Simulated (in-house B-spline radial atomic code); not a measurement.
**Rf⁹²⁺: excited configurations**

How much energy does it take to promote electrons of Rf⁹²⁺ to other shells? Each configuration is solved by itself and compared with the reference.

Method: Dirac-Hartree-Fock, average of configuration, Fermi nucleus, basis-set limit. Code: in-house B-spline radial atomic code version 1.

### Step 1. The atom as given

```
element       : rutherfordium (Z = 104)
charge        : +92
electrons     : 12
configuration : [Ne] 3s2
Hamiltonian   : Dirac-Coulomb
nucleus       : Fermi, rms radius 5.953 fm
```

Outer shells as boxes (Hund's rule):

[Ne] 3s2
```
[Ne] core
3s [↑↓]
```

Settings of the run:

```ini
Z = 104
electrons = 12.0
configuration = [Ne] 3s2
hamiltonian = dirac
method = hf
spin_polarised = False
nucleus = fermi
rms_radius = 5.953235317554127
mass_number = 267
atomic_mass = 267.121787
speed_of_light = 137.035999084
```

From the earlier run of the reference: total energy -25625.637003 hartree. Levels, eight at most:

```tsv
orbital	occupation	energy (eV)	<r> (bohr)
1s1/2	2	-168289.5	0.01123
2s1/2	2	-40872.0	0.04568
2p1/2	2	-40002.0	0.03623
2p3/2	4	-32612.2	0.04778
3s1/2	2	-16494.9	0.1136
```

### Step 2. Run with [He] 2s1 2p6 3s2 7p1

Settings: those of step 1 with these lines changed.

```diff
@@ -2,3 +2,3 @@
 electrons = 12.0
-configuration = [Ne] 3s2
+configuration = [He] 2s1 2p6 3s2 7p1
 hamiltonian = dirac
```

From the run's result record (rounded, not every field):

```text
{
  "status": "converged",
  "iterations": 7,
  "energy [hartree]": {"total": -24217.8562564, "kinetic": 34628.718299, "nuclear": -59972.54099, "coulomb": 1324.1749507, "exact_exchange": -198.208516089},
  "breit [hartree]": {"gaunt": 44.25035, "retardation": -3.6078, "frequency_dependence": -1.440511},
  "qed [hartree]": {"self_energy": 53.54222, "uehling": -16.71607, "wichmann_kroll": 1.006765},
  "recoil [hartree]": 0.03340268,
  "total_with_corrections [hartree]": -24140.787899,
  "orbitals [hartree, bohr; first row names the columns]": [
    ["name", "occ", "eps", "<r>"],
    ["1s1/2", 2.0, -6209.3933, 0.011233],
    ["2s1/2", 1.0, -1519.7679, 0.045632],
    ["2p1/2", 2.0, -1487.9824, 0.036067],
    ["2p3/2", 4.0, -1213.7483, 0.047571],
    ["3s1/2", 2.0, -614.16256, 0.1129],
    ["7p1/2", 0.33333, -97.625066, 0.70205],
    ["7p3/2", 0.66667, -92.265639, 0.74364]
  ],
  "sum_r [bohr^k]": {"-1": 577.0472, "1": 1.286099, "2": 0.6442275},
  "energy_minus_base [hartree]": 1407.78075,
  "energy_minus_base_with_corrections [hartree]": 1401.74818
}
```

It took 0.28 s on 1 thread, shared host.

energy_minus_base is the energy less that of the reference run.

### Step 3. Run with [Ne] 3s1 4p1

Settings: those of step 2 with these lines changed.

```diff
@@ -2,3 +2,3 @@
 electrons = 12.0
-configuration = [He] 2s1 2p6 3s2 7p1
+configuration = [Ne] 3s1 4p1
 hamiltonian = dirac
```

From the record:

```text
{
  "status": "converged",
  "iterations": 7,
  "energy [hartree]": {"total": -25318.5105088, "kinetic": 36423.1361257, "nuclear": -63000.055985, "coulomb": 1482.0207024, "exact_exchange": -223.611351904},
  "breit [hartree]": {"gaunt": 47.25366, "retardation": -3.868777, "frequency_dependence": -1.419762},
  "qed [hartree]": {"self_energy": 56.46686, "uehling": -17.62935, "wichmann_kroll": 1.058423},
  "recoil [hartree]": 0.03545667,
  "total_with_corrections [hartree]": -25236.6140017,
  "orbitals [hartree, bohr; first row names the columns]": [
    ["name", "occ", "eps", "<r>"],
    ["1s1/2", 2.0, -6190.0053, 0.011233],
    ["2s1/2", 2.0, -1505.9428, 0.045693],
    ["2p1/2", 2.0, -1474.6238, 0.036204],
    ["2p3/2", 4.0, -1202.6905, 0.047744],
    ["3s1/2", 1.0, -609.15804, 0.11337],
    ["4p1/2", 0.33333, -319.31715, 0.20614],
    ["4p3/2", 0.66667, -288.89755, 0.22942]
  ],
  "sum_r [bohr^k]": {"-1": 606.1808, "1": 0.7122672, "2": 0.09102147},
  "energy_minus_base [hartree]": 307.126494,
  "energy_minus_base_with_corrections [hartree]": 305.922075
}
```

It took 0.26 s on 1 thread, shared host.

### Step 4. Run with [Ne] 3s1 5g1

Settings: those of step 3 with these lines changed.

```diff
@@ -2,3 +2,3 @@
 electrons = 12.0
-configuration = [Ne] 3s1 4p1
+configuration = [Ne] 3s1 5g1
 hamiltonian = dirac
```

From the record:

```text
{
  "status": "converged",
  "iterations": 7,
  "energy [hartree]": {"total": -25193.6631141, "kinetic": 36245.9688374, "nuclear": -62674.7247286, "coulomb": 1457.86571361, "exact_exchange": -222.772936506},
  "breit [hartree]": {"gaunt": 46.81362, "retardation": -3.793729, "frequency_dependence": -1.396573},
  "qed [hartree]": {"self_energy": 56.39107, "uehling": -17.619, "wichmann_kroll": 1.05759},
  "recoil [hartree]": 0.03557955,
  "total_with_corrections [hartree]": -25112.174557,
  "orbitals [hartree, bohr; first row names the columns]": [
    ["name", "occ", "eps", "<r>"],
    ["1s1/2", 2.0, -6192.8555, 0.011232],
    ["2s1/2", 2.0, -1507.9932, 0.04568],
    ["2p1/2", 2.0, -1476.8159, 0.036193],
    ["2p3/2", 4.0, -1204.6739, 0.047727],
    ["3s1/2", 1.0, -610.35696, 0.11329],
    ["5g7/2", 0.44444, -174.64217, 0.29072],
    ["5g9/2", 0.55556, -173.8257, 0.29305]
  ],
  "sum_r [bohr^k]": {"-1": 603.0525, "1": 0.7824178, "2": 0.1278754},
  "energy_minus_base [hartree]": 431.973889,
  "energy_minus_base_with_corrections [hartree]": 430.361519
}
```

It took 0.4 s on 1 thread, shared host.

### Step 5. Configuration [He] 2s1 2p6 3s2 6s1

Settings: those of step 4 with these lines changed.

```diff
@@ -2,3 +2,3 @@
 electrons = 12.0
-configuration = [Ne] 3s1 5g1
+configuration = [He] 2s1 2p6 3s2 6s1
 hamiltonian = dirac
```

From the record:

```text
{
  "status": "converged",
  "iterations": 12,
  "energy [hartree]": {"total": -24260.0184666, "kinetic": 34694.8329047, "nuclear": -60088.7634263, "coulomb": 1332.28071978, "exact_exchange": -198.368664834},
  "breit [hartree]": {"gaunt": 44.27049, "retardation": -3.60883, "frequency_dependence": -1.434805},
  "qed [hartree]": {"self_energy": 53.64413, "uehling": -16.75174, "wichmann_kroll": 1.00868},
  "recoil [hartree]": 0.03354245,
  "total_with_corrections [hartree]": -24182.8569976,
  "orbitals [hartree, bohr; first row names the columns]": [
    ["name", "occ", "eps", "<r>"],
    ["1s1/2", 2.0, -6208.5932, 0.011233],
    ["2s1/2", 1.0, -1516.4426, 0.046277],
    ["2p1/2", 2.0, -1487.2346, 0.036068],
    ["2p3/2", 4.0, -1213.0223, 0.047573],
    ["3s1/2", 2.0, -613.53306, 0.1129],
    ["6s1/2", 1.0, -138.85294, 0.5098]
  ],
  "sum_r [bohr^k]": {"-1": 578.1657, "1": 1.06678, "2": 0.338793},
  "energy_minus_base [hartree]": 1365.61854,
  "energy_minus_base_with_corrections [hartree]": 1359.67908
}
```

Run time: 0.37 s. Hardware: 1 thread, shared host.

### Step 6. [Ne] 3s1 3p1

Settings: those of step 5 with these lines changed.

```diff
@@ -2,3 +2,3 @@
 electrons = 12.0
-configuration = [He] 2s1 2p6 3s2 6s1
+configuration = [Ne] 3s1 3p1
 hamiltonian = dirac
```

From the record:

```text
{
  "status": "converged",
  "iterations": 7,
  "energy [hartree]": {"total": -25565.7775269, "kinetic": 36738.2885781, "nuclear": -63609.0488173, "coulomb": 1530.82657592, "exact_exchange": -225.843863607},
  "breit [hartree]": {"gaunt": 47.92329, "retardation": -3.972888, "frequency_dependence": -1.454883},
  "qed [hartree]": {"self_energy": 56.57547, "uehling": -17.64283, "wichmann_kroll": 1.059535},
  "recoil [hartree]": 0.03543228,
  "total_with_corrections [hartree]": -25483.2544013,
  "orbitals [hartree, bohr; first row names the columns]": [
    ["name", "occ", "eps", "<r>"],
    ["1s1/2", 2.0, -6184.5381, 0.011234],
    ["2s1/2", 2.0, -1501.7317, 0.045716],
    ["2p1/2", 2.0, -1470.2188, 0.036223],
    ["2p3/2", 4.0, -1198.6042, 0.047778],
    ["3s1/2", 1.0, -607.08518, 0.11357],
    ["3p1/2", 0.33333, -596.37655, 0.10495],
    ["3p3/2", 0.66667, -521.28492, 0.1222]
  ],
  "sum_r [bohr^k]": {"-1": 612.0367, "1": 0.6074806, "2": 0.05074601},
  "energy_minus_base [hartree]": 59.8594763,
  "energy_minus_base_with_corrections [hartree]": 59.281675
}
```

It took 0.32 s on 1 thread, shared host.

Radial density 4πr²n(r) and radial functions P(r) = rR(r):

```tsv
r (bohr)	4πr²n	3s1/2	3p3/2
0.000841	36.58	0.7963	0.0150
0.00117	53.05	0.9454	0.0271
0.00162	74.30	1.0965	0.0483
0.00225	100.4	1.2363	0.0857
0.00312	128.6	1.3325	0.1497
0.00434	153.9	1.3385	0.2582
0.00602	167.9	1.1884	0.4318
0.00836	164.2	0.8075	0.6971
0.0116	146.2	0.1490	1.0662
0.0161	133.0	-0.7429	1.5086
0.0223	145.3	-1.6225	1.8914
0.0310	170.1	-2.0117	1.9383
0.0431	155.8	-1.3153	1.2601
0.0598	91.99	0.5615	-0.3024
0.0830	41.30	2.6445	-2.2039
0.115	24.50	3.3039	-3.1535
0.160	9.758	2.1370	-2.3977
0.222	1.201	0.6887	-0.9508
0.308	0.02905	0.0917	-0.1661
0.428	7.776e-05	0.0037	-0.0095
```

On the record's full grid the radial density has clear maxima near r = 0.0071, 0.037 bohr.

### Step 7. Energies above the reference

| net move | configuration | energy above the reference (eV) | with Breit, QED, recoil (eV) | largest <r> (bohr) |
| --- | --- | --- | --- | --- |
| 3s → 3p | [Ne] 3s1 3p1 | 1628.86 | 1613.14 | 0.122 |
| 3s → 4p | [Ne] 3s1 4p1 | 8357.34 | 8324.56 | 0.229 |
| 3s → 5g | [Ne] 3s1 5g1 | 11754.6 | 11710.7 | 0.293 |
| 2s → 6s | [He] 2s1 2p6 3s2 6s1 | 37160.4 | 36998.8 | 0.510 |
| 2s → 7p | [He] 2s1 2p6 3s2 7p1 | 38307.7 | 38143.5 | 0.744 |

Quantum defects of the promoted electron, δ = n − ζ/√(−2ε) with ζ = 93 and ε its orbital energy in hartree:

| promotion | δ |
| --- | --- |
| 3s → 4p | 0.197 |
| 3s → 5g | 0.017 |
| 2s → 6s | 0.419 |
| 2s → 7p | 0.219 |

**Reading.** The lowest of them is 3s → 3p at 1628.86 eV and the highest 2s → 7p at 38307.7 eV. 2 of them lie more than 2 % above the ionisation threshold that Koopmans' theorem gives (16494.9 eV), where such states can decay by emitting an electron. Of those tabulated, the defect is largest for 6s (0.42) and least for 5g (0.02); at this charge much of the defect is relativistic. Two partly filled shells share a symmetry and can mix in the average, which may lower the energy, for: 2s → 6s. These are averages over configurations, without correlation, not spectroscopic levels.
